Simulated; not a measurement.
# MnCo: the effect of functional

The system is MnCo.

```
CELL_PARAMETERS angstrom
2.79535 0.00000 0.00000
0.00000 2.79535 0.00000
0.00000 0.00000 2.79535
ATOMIC_POSITIONS crystal
Co 0.50000 0.50000 0.50000
Mn 0.00000 0.00000 0.00000
```

The cell comes from a database or a generator and needn't be the stable form of this composition.

The cell isn't the ideal one: volume scaled by 0.94.

Alike in all runs:

- Program: an electronic-structure code
- Task: single point
- Potentials or basis: all-electron LAPW, scalar-relativistic
- Cutoff: 325 eV (chosen from the basis error)
- Basis error allowed: 0.001 eV/atom
- k mesh: 9 × 9 × 9
- Occupations: fermi-dirac, width 0.05 eV
- Spin: collinear spin, ferromagnetic start
- Starting moments: [2.0, 4.0] μB

```tsv
functional	pressure (GPa)	moment (μB)
LDA	-5.4	3.92
PBEsol	?	?
r2SCAN	11.6	4.03
```

Q: What does the run with functional PBEsol give?

A: Pressure 3.4 GPa; moment 3.96 μB.

Wall time of the runs with 2 atoms in the input: PBEsol single point, 23 s; LDA single point, 31 s; r2SCAN single point, 59 s. They ran on 2 threads of Intel Xeon Platinum 8259CL (Skylake/Cascade Lake). This isn't a like-for-like benchmark. The hosts were shared with other jobs. The program was a development build.
